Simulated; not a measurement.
# CH3BOSe: trial inputs and their diagnosis

Aim: try 3 inputs for CH3BOSe as typed, read how each ends, and find what has to change.

Program: an electronic-structure code, Gaussian basis. Level of theory: the settings change from run to run. These are calculated values, not measurements.

### Step 1. The geometry

An earlier PBE0-D4 in a triple-zeta def2 set relaxation fixed the geometry.

SMILES `BC(O)=[Se]`, 7 atoms, charge 0, spin multiplicity 1.

Atoms are counted from 1 here; the program's logs count them from 0.

Bond lengths: B1–C2 1.527 Å, B1–H5 1.196 Å, B1–H6 1.196 Å, C2–O3 1.301 Å, C2–Se4 1.781 Å, O3–H7 0.968 Å. Angles: C2–B1–H5 118.8°, C2–B1–H6 118.8°, H5–B1–H6 121.3°, B1–C2–O3 143.2°, B1–C2–Se4 88.1°, O3–C2–Se4 128.7°, C2–O3–H7 109.3°.

### Step 2. Input 1

Input file in.yaml:

```yaml
crystal:
  periodic: [false, false, false]
  atoms:
    - {symbol: B, position_ang: [-0.345207, 0.868424, -0.191918]}
    - {symbol: C, position_ang: [0.076245, -0.591458, -0.038070]}
    - {symbol: O, position_ang: [0.897956, -1.377187, 0.594778]}
    - {symbol: Se, position_ang: [-1.159547, -1.014329, -1.249168]}
    - {symbol: H, position_ang: [-1.132297, 1.325616, 0.584496]}
    - {symbol: H, position_ang: [0.273968, 1.571310, -0.936180]}
    - {symbol: H, position_ang: [1.449982, -0.850376, 1.190361]}
basis:
  gaussian: {orbitals: def2-TZVPD, fitting: {mean_field: def2-universal-jkfit}}
hamiltonian: {xc: {name: wB97M-V}, dispersion: d4}
output: {forces: true}
```

Run with:

```bash
$ dft run in.yaml --threads 2 --pin off --events-out ev --progress --plain --max-ram 4352MiB
```

The program printed:

```text
Error: invalid value for `hamiltonian.dispersion`: no damping is tabulated for this functional; type it, or the functional that lends it
```

Run time: 0.05 s. Hardware: 2 threads of Arm Neoverse V1, shared host.

What is wrong: Refused before any calculation. The dispersion term doesn't go with the functional. Cure: leave the dispersion key out, since this functional holds its own nonlocal correlation.

### Step 3. Input 2

Input file in.yaml:

```yaml
crystal:
  periodic: [false, false, false]
  atoms:
    - {symbol: B, position_ang: [-0.345207, 0.868424, -0.191918]}
    - {symbol: C, position_ang: [0.076245, -0.591458, -0.038070]}
    - {symbol: O, position_ang: [0.897956, -1.377187, 0.594778]}
    - {symbol: Se, position_ang: [-1.159547, -1.014329, -1.249168]}
    - {symbol: H, position_ang: [-1.132297, 1.325616, 0.584496]}
    - {symbol: H, position_ang: [0.273968, 1.571310, -0.936180]}
    - {symbol: H, position_ang: [1.449982, -0.850376, 1.190361]}
basis:
  gaussian: {orbitals: pcseg-2}
total_charge: -1
magnetization: {spin_polarized: true, initial_magnetization: 1}
hamiltonian: {xc: {name: PBE0}, dispersion: rvv10}
output: {forces: true}
```

Launched as before.

The program printed:

```text
Error: inconsistent input (hamiltonian.dispersion, hamiltonian.xc): `dispersion: rvv10` has no transferable b for PBE exchange — Sabatini et al. (2013) fitted b=6.3 to rPW86, and the PBE refits of Peng & Perdew (2017) are task-dependent (b=6.6 S22 / b=10.0 layered). Use `xc: {exchange: rpw86, correlation: pbe}` for the original rVV10 or `xc: r2scan` for the r²SCAN+rVV10 pairing
```

It took 0.05 s on 2 threads of Arm Neoverse V1, shared host.

Diagnosis: Refused before any calculation. The dispersion term doesn't go with the functional. It also asks for charge -1 and multiplicity 2, another species or state than the molecule above. Fix: leave the dispersion key out, or pick one that has parameters for this functional, and set charge and spin to those of the species named.

### Step 4. Input 3

Input file in.yaml:

```yaml
crystal:
  periodic: [true, true, true]
  atoms:
    - {symbol: B, position_ang: [-0.362467, 0.911845, -0.201514]}
    - {symbol: C, position_ang: [0.080057, -0.621031, -0.039974]}
    - {symbol: O, position_ang: [0.942854, -1.446046, 0.624517]}
    - {symbol: Se, position_ang: [-1.217524, -1.065045, -1.311626]}
    - {symbol: H, position_ang: [-1.188912, 1.391896, 0.613720]}
    - {symbol: H, position_ang: [0.287666, 1.649876, -0.982989]}
    - {symbol: H, position_ang: [1.522481, -0.892895, 1.249880]}
basis:
  gaussian: {orbitals: def2-TZVPP}
hamiltonian: {xc: {name: SPW92}}
output: {forces: true}
```

Same command.

The program printed:

```text
Error: YAML parse error: error: line 2 column 3: crystal: missing field `lattice` (a structure is typed as `lattice` and `atoms`, a molecule's as `atoms` in Å alone, or read from a run's directory, `checkpoint`)
 --> <input>:2:3
  |
1 | crystal:
2 |   periodic: [true, true, true]
  |   ^ crystal: missing field `lattice` (a structure is typed as `lattice` and `atoms`, a molecule's as `atoms` in Å alone, or read from a run's directory, `checkpoint`)
3 |   atoms:
4 |     - {symbol: B, position_ang: [-0.362467, 0.911845, -0.201514]}
  |
```

It took 0.05 s on 2 threads of Arm Neoverse V1, shared host.

What is wrong: The program refused the input. The molecule is marked periodic without a cell. Its coordinates are also moved off the relaxed structure. Cure: set periodic to false, or give a lattice.

### Step 5. Summary

| input | level | ended | cause | time |
| --- | --- | --- | --- | --- |
| 1 | wB97M-V/def2-TZVPD | refused | the dispersion term doesn't go with the functional | 0.05 s |
| 2 | PBE0/pcseg-2 | refused | the dispersion term doesn't go with the functional | 0.05 s |
| 3 | SPW92/def2-TZVPP | refused | the molecule is marked periodic without a cell | 0.05 s |

In words: 3 refused. A refusal costs next to no computing time.
